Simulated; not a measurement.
# PbTe (Pm-3m): compression over a wide range

Aim: energy and pressure of PbTe (Pm-3m) over a wide range of volumes, and a fit.

Computed with an electronic-structure code (DFT PBEsol, scalar-relativistic, plane waves, PAW, unless a step's input says otherwise).

## 1. The system as given

The structure is cubic, space group Pm-3m (No. 221). The conventional cell has a = 3.907 Å, b = 3.907 Å, c = 3.907 Å, α = 90.00°, β = 90.00°, γ = 90.00°. Te (site symmetry m-3m) is surrounded by 8 Pb at 3.38 Å. Around Pb (site symmetry m-3m) lie 8 Te at 3.38 Å.

Structure file:

```xyz
2
Lattice="3.9075 0.0000 0.0000 0.0000 3.9075 0.0000 0.0000 0.0000 3.9075" Properties=species:S:1:pos:R:3 pbc="T T T"
Te    1.9537    1.9537    1.9537
Pb    0.0000    0.0000    0.0000
```

This cell comes from an earlier session at PBEsol: 29.830 Å³/atom at 0.00 GPa, on a 8×8×8 mesh.

## 2. Volume × 0.96

Input file input.yaml:

```yaml
crystal:
  lattice:
    - [3.8546421201, 0.0, 0.0]
    - [0.0, 3.8546421201, 0.0]
    - [0.0, 0.0, 3.8546421201]
  atoms:
    - { symbol: Te, position: [0.5, 0.5, 0.5] }
    - { symbol: Pb, position: [0.0, 0.0, 0.0] }
basis:
  ecutwfc: 420
  ecutrho_ratio: 4
kpoints:
  mp_grid: { grid: [10, 10, 10] }
hamiltonian:
  xc: pbesol
scf:
  occupations: { method: gaussian, width: 0.05 }
output:
  forces: true
  stress: true
  eigenvalues: true
```

Run with:

```sh
dft run input.yaml --threads 1 --pin off --max-ram 2560MiB --backend cpu --events-out ev --progress --plain --runs-dir out
```

The log of the run (excerpt; [...] marks lines left out):

```text
Warning: RAYON_NUM_THREADS=1 ignored (pool sized by the plan → 1); use --threads N
[...]
Pseudopotentials: kind: paw
Pseudopotential: Te, paw, valence charge 16, recommended cutoff 420 eV (normal), Te.paw
Pseudopotential: Pb, paw, valence charge 14, recommended cutoff 420 eV (normal), Pb.paw
Functional definition: PBEsol
[...]
Crystal: 2 atoms, lattice volume = 57.273 Å³
Basis set: ecut = 420 eV, 1141 PW (Γ), exchange–correlation on 54×54×54 points (8 copies of the dense FFT grid, shifted against one another)
Bands: 19, of which v1, the nominal top of the filled ones, is band 15 counted from 1 (14 counted from 0)
Symmetry: 48 space group operations
Space group: Pm-3m (ITA 221), of the structure as read, at distance tolerance 3.9e-5 Å
k-points: 56 of 1000
[...]
SCF iter   1: F=—  HF=-18656.800232 eV  |F-HF|=—  |Δ(HF+E_count)|=         —  Δρ=3.29e-3  dr2=1.16e-2  ethr=1.77e-3  ⟨swp⟩=6.8  Hψ=5556  notcnv=0
[...]
SCF iter   6: F=-18656.794994 eV  HF=-18656.794994 eV  |F-HF|=3.22e-9  |Δ(HF+E_count)|=   6.65e-8  Δρ=5.10e-6  dr2=1.11e-8  ethr=3.33e-10  ⟨swp⟩=7.0  Hψ=5232  notcnv=0
[...]
SCF converged after 6 iterations
Free energy (F): -18656.794994 eV
[...]
E sigma→0 (E₀):  -18656.794494 eV
Entropy (-TS):   -0.001000 eV (-0.500 meV/atom)
Fermi energy:    11.092903 eV
[...]
--- Forces (eV/Å), atoms counted from 1 ---
  atom   1  Te     0.00000000    -0.00000000    -0.00000000
  atom   2  Pb    -0.00000000    -0.00000000     0.00000000
[...]
--- Stress (GPa, compression-positive) ---
        2.101838       0.000000       0.000000
        0.000000       2.101838       0.000000
       -0.000000       0.000000       2.101838
  P = ⅓ Tr σ = 2.1018 GPa (21.018 kbar)
--- Band table (eV; the first three rows and the last of 56) ---
  k-point 0: bands = ["-25.3073", "-25.3073", "-25.3038", "-25.3038", "-25.3038", "-5.8386", "-5.8386", "-5.7199", "-5.7199", "-5.7199", "-1.7914", "4.7626", "9.3427", "9.3427", "9.3427", "15.0008", "15.0008", "17.1955", "17.1955"]
[...]
```

It took 3.1 s on 1 thread of Arm Neoverse V2, shared host; peak memory 0.34 GiB.

This gives: volume 28.637 Å³/atom, pressure 2.10 GPa, no gap.

## 3. Volume × 1.04

Edit input.yaml of step 2 so:

```diff
@@ -2,5 +2,5 @@
   lattice:
-    - [3.8546421201, 0.0, 0.0]
-    - [0.0, 3.8546421201, 0.0]
-    - [0.0, 0.0, 3.8546421201]
+    - [3.958871738, 0.0, 0.0]
+    - [0.0, 3.958871738, 0.0]
+    - [0.0, 0.0, 3.958871738]
   atoms:
@@ -12,3 +12,3 @@
 kpoints:
-  mp_grid: { grid: [10, 10, 10] }
+  mp_grid: { grid: [8, 8, 8] }
 hamiltonian:
```

Run with:

```sh
dft run input.yaml --threads 1 --pin off --max-ram 2560MiB --backend cpu --events-out ev --progress --plain --runs-dir out
```

The log of the run (excerpt; [...] marks lines left out):

```text
Warning: RAYON_NUM_THREADS=1 ignored (pool sized by the plan → 1); use --threads N
[...]
Pseudopotentials: kind: paw
Pseudopotential: Te, paw, valence charge 16, recommended cutoff 420 eV (normal), Te.paw
Pseudopotential: Pb, paw, valence charge 14, recommended cutoff 420 eV (normal), Pb.paw
Functional definition: PBEsol
[...]
Crystal: 2 atoms, lattice volume = 62.046 Å³
Basis set: ecut = 420 eV, 1213 PW (Γ), exchange–correlation on 54×54×54 points (8 copies of the dense FFT grid, shifted against one another)
Bands: 19, of which v1, the nominal top of the filled ones, is band 15 counted from 1 (14 counted from 0)
Symmetry: 48 space group operations
Space group: Pm-3m (ITA 221), of the structure as read, at distance tolerance 4.0e-5 Å
k-points: 35 of 512
[...]
SCF iter   1: F=—  HF=-18656.793930 eV  |F-HF|=—  |Δ(HF+E_count)|=         —  Δρ=2.78e-3  dr2=8.57e-3  ethr=1.77e-3  ⟨swp⟩=6.8  Hψ=3471  notcnv=0
[...]
SCF iter   6: F=-18656.790087 eV  HF=-18656.790087 eV  |F-HF|=3.71e-9  |Δ(HF+E_count)|=   2.29e-7  Δρ=6.62e-6  dr2=1.64e-8  ethr=3.33e-10  ⟨swp⟩=7.1  Hψ=3301  notcnv=0
[...]
SCF converged after 6 iterations
Free energy (F): -18656.790087 eV
[...]
E sigma→0 (E₀):  -18656.788626 eV
Entropy (-TS):   -0.002921 eV (-1.460 meV/atom)
Fermi energy:    9.950575 eV
[...]
--- Forces (eV/Å), atoms counted from 1 ---
  atom   1  Te     0.00000000    -0.00000000     0.00000000
  atom   2  Pb     0.00000000    -0.00000000     0.00000000
[...]
--- Stress (GPa, compression-positive) ---
       -1.463545      -0.000000       0.000000
        0.000000      -1.463545       0.000000
        0.000000       0.000000      -1.463545
  P = ⅓ Tr σ = -1.4635 GPa (-14.635 kbar)
--- Band table (eV; the first three rows and the last of 35) ---
  k-point 0: bands = ["-26.3579", "-26.3579", "-26.3558", "-26.3558", "-26.3558", "-7.1179", "-7.1179", "-7.0257", "-7.0257", "-7.0257", "-2.4511", "3.2545", "8.3036", "8.3036", "8.3036", "13.8747", "13.8747", "15.3893", "15.3893"]
[...]
```

Wall time 3 s (1 thread of Arm Neoverse V2, shared host); peak memory 0.33 GiB.

Result: volume 31.023 Å³/atom, pressure -1.46 GPa, a metal on this mesh.

## 4. Volume × 0.92

Edit input.yaml of step 3 so:

```diff
@@ -2,5 +2,5 @@
   lattice:
-    - [3.958871738, 0.0, 0.0]
-    - [0.0, 3.958871738, 0.0]
-    - [0.0, 0.0, 3.958871738]
+    - [3.8003441534, 0.0, 0.0]
+    - [0.0, 3.8003441534, 0.0]
+    - [0.0, 0.0, 3.8003441534]
   atoms:
@@ -12,3 +12,3 @@
 kpoints:
-  mp_grid: { grid: [8, 8, 8] }
+  mp_grid: { grid: [10, 10, 10] }
 hamiltonian:
```

Run with:

```sh
dft run input.yaml --threads 1 --pin off --max-ram 2560MiB --backend cpu --events-out ev --progress --plain --runs-dir out
```

The log of the run (excerpt; [...] marks lines left out):

```text
Warning: RAYON_NUM_THREADS=1 ignored (pool sized by the plan → 1); use --threads N
[...]
Pseudopotentials: kind: paw
Pseudopotential: Te, paw, valence charge 16, recommended cutoff 420 eV (normal), Te.paw
Pseudopotential: Pb, paw, valence charge 14, recommended cutoff 420 eV (normal), Pb.paw
Functional definition: PBEsol
[...]
Crystal: 2 atoms, lattice volume = 54.887 Å³
Basis set: ecut = 420 eV, 1045 PW (Γ), exchange–correlation on 54×54×54 points (8 copies of the dense FFT grid, shifted against one another)
Bands: 19, of which v1, the nominal top of the filled ones, is band 15 counted from 1 (14 counted from 0)
Symmetry: 48 space group operations
Space group: Pm-3m (ITA 221), of the structure as read, at distance tolerance 3.8e-5 Å
k-points: 56 of 1000
[...]
SCF iter   1: F=—  HF=-18656.748086 eV  |F-HF|=—  |Δ(HF+E_count)|=         —  Δρ=3.07e-3  dr2=8.10e-3  ethr=1.77e-3  ⟨swp⟩=6.7  Hψ=5544  notcnv=0
[...]
SCF iter   6: F=-18656.743688 eV  HF=-18656.743688 eV  |F-HF|=9.11e-9  |Δ(HF+E_count)|=   3.65e-8  Δρ=5.48e-6  dr2=1.32e-8  ethr=3.33e-10  ⟨swp⟩=6.6  Hψ=5202  notcnv=0
[...]
SCF converged after 6 iterations
Free energy (F): -18656.743688 eV
[...]
E sigma→0 (E₀):  -18656.743048 eV
Entropy (-TS):   -0.001281 eV (-0.641 meV/atom)
Fermi energy:    11.815606 eV
[...]
--- Forces (eV/Å), atoms counted from 1 ---
  atom   1  Te     0.00000000     0.00000000    -0.00000000
  atom   2  Pb    -0.00000000    -0.00000000    -0.00000000
[...]
--- Stress (GPa, compression-positive) ---
        4.888033       0.000000       0.000000
        0.000000       4.888033       0.000000
        0.000000       0.000000       4.888033
  P = ⅓ Tr σ = 4.8880 GPa (48.880 kbar)
--- Band table (eV; the first three rows and the last of 56) ---
  k-point 0: bands = ["-24.6708", "-24.6708", "-24.6663", "-24.6663", "-24.6663", "-5.1515", "-5.1515", "-5.0151", "-5.0151", "-5.0151", "-1.4132", "5.6178", "9.9413", "9.9413", "9.9413", "15.6426", "15.6426", "18.2163", "18.2163"]
[...]
```

Run time: 3 s. Hardware: 1 thread of Arm Neoverse V2, shared host; peak memory 0.34 GiB.

Read off: volume 27.443 Å³/atom, pressure 4.89 GPa, metallic.

## 5. Volume × 0.88

Edit input.yaml of step 4 so:

```diff
@@ -2,5 +2,5 @@
   lattice:
-    - [3.8003441534, 0.0, 0.0]
-    - [0.0, 3.8003441534, 0.0]
-    - [0.0, 0.0, 3.8003441534]
+    - [3.7444486199, 0.0, 0.0]
+    - [0.0, 3.7444486199, 0.0]
+    - [0.0, 0.0, 3.7444486199]
   atoms:
```

Run with:

```sh
dft run input.yaml --threads 1 --pin off --max-ram 2560MiB --backend cpu --events-out ev --progress --plain --runs-dir out
```

The log of the run (excerpt; [...] marks lines left out):

```text
Warning: RAYON_NUM_THREADS=1 ignored (pool sized by the plan → 1); use --threads N
[...]
Pseudopotentials: kind: paw
Pseudopotential: Te, paw, valence charge 16, recommended cutoff 420 eV (normal), Te.paw
Pseudopotential: Pb, paw, valence charge 14, recommended cutoff 420 eV (normal), Pb.paw
Functional definition: PBEsol
[...]
Crystal: 2 atoms, lattice volume = 52.501 Å³
Basis set: ecut = 420 eV, 1021 PW (Γ), exchange–correlation on 54×54×54 points (8 copies of the dense FFT grid, shifted against one another)
Bands: 19, of which v1, the nominal top of the filled ones, is band 15 counted from 1 (14 counted from 0)
Symmetry: 48 space group operations
Space group: Pm-3m (ITA 221), of the structure as read, at distance tolerance 3.7e-5 Å
k-points: 56 of 1000
[...]
SCF iter   1: F=—  HF=-18656.650885 eV  |F-HF|=—  |Δ(HF+E_count)|=         —  Δρ=3.26e-3  dr2=8.59e-3  ethr=1.77e-3  ⟨swp⟩=6.6  Hψ=5523  notcnv=0
[...]
SCF iter   7: F=-18656.646465 eV  HF=-18656.646465 eV  |F-HF|=1.55e-9  |Δ(HF+E_count)|=   2.96e-9  Δρ=2.93e-6  dr2=3.73e-9  ethr=3.33e-10  ⟨swp⟩=6.4  Hψ=4946  notcnv=0
[...]
SCF converged after 7 iterations
Free energy (F): -18656.646465 eV
[...]
E sigma→0 (E₀):  -18656.645307 eV
Entropy (-TS):   -0.002316 eV (-1.158 meV/atom)
Fermi energy:    12.583648 eV
[...]
--- Forces (eV/Å), atoms counted from 1 ---
  atom   1  Te     0.00000000     0.00000000     0.00000000
  atom   2  Pb     0.00000000     0.00000000    -0.00000000
[...]
--- Stress (GPa, compression-positive) ---
        8.242292      -0.000000       0.000000
       -0.000000       8.242292       0.000000
        0.000000       0.000000       8.242292
  P = ⅓ Tr σ = 8.2423 GPa (82.423 kbar)
--- Band table (eV; the first three rows and the last of 56) ---
  k-point 0: bands = ["-23.9968", "-23.9968", "-23.9911", "-23.9911", "-23.9911", "-4.4066", "-4.4066", "-4.2493", "-4.2493", "-4.2493", "-1.0106", "6.5513", "10.5886", "10.5886", "10.5886", "16.3423", "16.3423", "19.3283", "19.3283"]
[...]
```

Wall time 3.2 s (1 thread of Arm Neoverse V2, shared host); peak memory 0.34 GiB.

Read off: volume 26.250 Å³/atom, pressure 8.24 GPa, no gap.

## 6. Volume × 0.84

Edit input.yaml of step 5 so:

```diff
@@ -2,5 +2,5 @@
   lattice:
-    - [3.7444486199, 0.0, 0.0]
-    - [0.0, 3.7444486199, 0.0]
-    - [0.0, 0.0, 3.7444486199]
+    - [3.686832555, 0.0, 0.0]
+    - [0.0, 3.686832555, 0.0]
+    - [0.0, 0.0, 3.686832555]
   atoms:
```

Run with:

```sh
dft run input.yaml --threads 1 --pin off --max-ram 2560MiB --backend cpu --events-out ev --progress --plain --runs-dir out
```

The log of the run (excerpt; [...] marks lines left out):

```text
Warning: RAYON_NUM_THREADS=1 ignored (pool sized by the plan → 1); use --threads N
[...]
Pseudopotentials: kind: paw
Pseudopotential: Te, paw, valence charge 16, recommended cutoff 420 eV (normal), Te.paw
Pseudopotential: Pb, paw, valence charge 14, recommended cutoff 420 eV (normal), Pb.paw
Functional definition: PBEsol
[...]
Crystal: 2 atoms, lattice volume = 50.114 Å³
Basis set: ecut = 420 eV, 949 PW (Γ), exchange–correlation on 50×50×50 points (8 copies of the dense FFT grid, shifted against one another)
Bands: 19, of which v1, the nominal top of the filled ones, is band 15 counted from 1 (14 counted from 0)
Symmetry: 48 space group operations
Space group: Pm-3m (ITA 221), of the structure as read, at distance tolerance 3.7e-5 Å
k-points: 56 of 1000
[...]
SCF iter   1: F=—  HF=-18656.498433 eV  |F-HF|=—  |Δ(HF+E_count)|=         —  Δρ=3.21e-3  dr2=7.09e-3  ethr=1.77e-3  ⟨swp⟩=6.6  Hψ=5538  notcnv=0
[...]
SCF iter   7: F=-18656.494199 eV  HF=-18656.494199 eV  |F-HF|=3.81e-8  |Δ(HF+E_count)|=   8.24e-7  Δρ=8.05e-6  dr2=2.83e-8  ethr=3.33e-10  ⟨swp⟩=5.0  Hψ=5931  notcnv=0
[...]
SCF converged after 7 iterations
Free energy (F): -18656.494199 eV
[...]
E sigma→0 (E₀):  -18656.493612 eV
Entropy (-TS):   -0.001173 eV (-0.587 meV/atom)
Fermi energy:    13.397700 eV
[...]
--- Forces (eV/Å), atoms counted from 1 ---
  atom   1  Te     0.00000000     0.00000000     0.00000000
  atom   2  Pb    -0.00000000     0.00000000     0.00000000
[...]
--- Stress (GPa, compression-positive) ---
       12.418184       0.000000      -0.000000
        0.000000      12.418184      -0.000000
        0.000000      -0.000000      12.418184
  P = ⅓ Tr σ = 12.4182 GPa (124.182 kbar)
--- Band table (eV; the first three rows and the last of 56) ---
  k-point 0: bands = ["-23.2687", "-23.2687", "-23.2616", "-23.2616", "-23.2616", "-3.5994", "-3.5994", "-3.4170", "-3.4170", "-3.4170", "-0.5768", "7.5756", "11.2946", "11.2946", "11.2946", "17.1096", "17.1096", "20.5450", "20.5450"]
[...]
```

It took 3.3 s on 1 thread of Arm Neoverse V2, shared host; peak memory 0.34 GiB.

Result: volume 25.057 Å³/atom, pressure 12.42 GPa, metallic.

## 7. Volume × 0.8

Edit input.yaml of step 6 so:

```diff
@@ -2,5 +2,5 @@
   lattice:
-    - [3.686832555, 0.0, 0.0]
-    - [0.0, 3.686832555, 0.0]
-    - [0.0, 0.0, 3.686832555]
+    - [3.6273571135, 0.0, 0.0]
+    - [0.0, 3.6273571135, 0.0]
+    - [0.0, 0.0, 3.6273571135]
   atoms:
```

Run with:

```sh
dft run input.yaml --threads 1 --pin off --max-ram 2560MiB --backend cpu --events-out ev --progress --plain --runs-dir out
```

The log of the run (excerpt; [...] marks lines left out):

```text
Warning: RAYON_NUM_THREADS=1 ignored (pool sized by the plan → 1); use --threads N
[...]
Pseudopotentials: kind: paw
Pseudopotential: Te, paw, valence charge 16, recommended cutoff 420 eV (normal), Te.paw
Pseudopotential: Pb, paw, valence charge 14, recommended cutoff 420 eV (normal), Pb.paw
Functional definition: PBEsol
[...]
Crystal: 2 atoms, lattice volume = 47.728 Å³
Basis set: ecut = 420 eV, 925 PW (Γ), exchange–correlation on 50×50×50 points (8 copies of the dense FFT grid, shifted against one another)
Bands: 19, of which v1, the nominal top of the filled ones, is band 15 counted from 1 (14 counted from 0)
Symmetry: 48 space group operations
Space group: Pm-3m (ITA 221), of the structure as read, at distance tolerance 3.6e-5 Å
k-points: 56 of 1000
[...]
SCF iter   1: F=—  HF=-18656.272584 eV  |F-HF|=—  |Δ(HF+E_count)|=         —  Δρ=2.71e-3  dr2=3.03e-3  ethr=1.77e-3  ⟨swp⟩=6.6  Hψ=5590  notcnv=0
[...]
SCF iter   7: F=-18656.269692 eV  HF=-18656.269692 eV  |F-HF|=7.89e-8  |Δ(HF+E_count)|=   9.26e-7  Δρ=1.31e-5  dr2=6.52e-8  ethr=3.33e-10  ⟨swp⟩=5.1  Hψ=5954  notcnv=0
[...]
SCF converged after 7 iterations
Free energy (F): -18656.269692 eV
[...]
E sigma→0 (E₀):  -18656.269162 eV
Entropy (-TS):   -0.001060 eV (-0.530 meV/atom)
Fermi energy:    14.361908 eV
[...]
--- Forces (eV/Å), atoms counted from 1 ---
  atom   1  Te     0.00000000    -0.00000000    -0.00000000
  atom   2  Pb    -0.00000000     0.00000000    -0.00000000
[...]
--- Stress (GPa, compression-positive) ---
       18.009322       0.000000       0.000000
       -0.000000      18.009322      -0.000000
        0.000000      -0.000000      18.009322
  P = ⅓ Tr σ = 18.0093 GPa (180.093 kbar)
--- Band table (eV; the first three rows and the last of 56) ---
  k-point 0: bands = ["-22.4258", "-22.4258", "-22.4165", "-22.4165", "-22.4165", "-2.7498", "-2.7498", "-2.5361", "-2.5361", "-2.5361", "-0.0955", "8.7066", "12.0805", "12.0805", "12.0805", "17.9594", "17.9594", "21.8832", "21.8832"]
[...]
```

It took 3.2 s on 1 thread of Arm Neoverse V2, shared host; peak memory 0.33 GiB.

Result: volume 23.864 Å³/atom, pressure 18.01 GPa, metallic.

## 8. All volumes together

| volume (Å³/atom) | energy above the lowest (meV/atom) | pressure (GPa) | gap on the mesh (eV) | space group |
| --- | --- | --- | --- | --- |
| 23.864 | 265.3 | 18.0 | 0.00 | Pm-3m |
| 25.057 | 153.1 | 12.4 | 0.00 | Pm-3m |
| 26.250 | 77.3 | 8.2 | 0.00 | Pm-3m |
| 27.443 | 28.4 | 4.9 | 0.00 | Pm-3m |
| 28.637 | 2.7 | 2.1 | 0.00 | Pm-3m |
| 29.830 | 0.0 | 0.0 | 0.00 | Pm-3m |
| 31.023 | 5.6 | -1.5 | 0.00 | Pm-3m |

## 9. Results

```
         quantity             value
range of pressure  -1.5 to 18.0 GPa
         V0 (fit)     29.70 Å³/atom
         B0 (fit)            51 GPa
        B0′ (fit)              4.36
```

What this shows: A third-order Birch-Murnaghan fit follows the points with an rms miss of 1.08 meV/atom. The k mesh is not the same at all volumes. Symmetry fixes shape and sites, so only the volume changes. Other structures may be lower in enthalpy at these pressures. For elements this heavy, spin–orbit coupling would shift levels and gaps; it isn't included here.
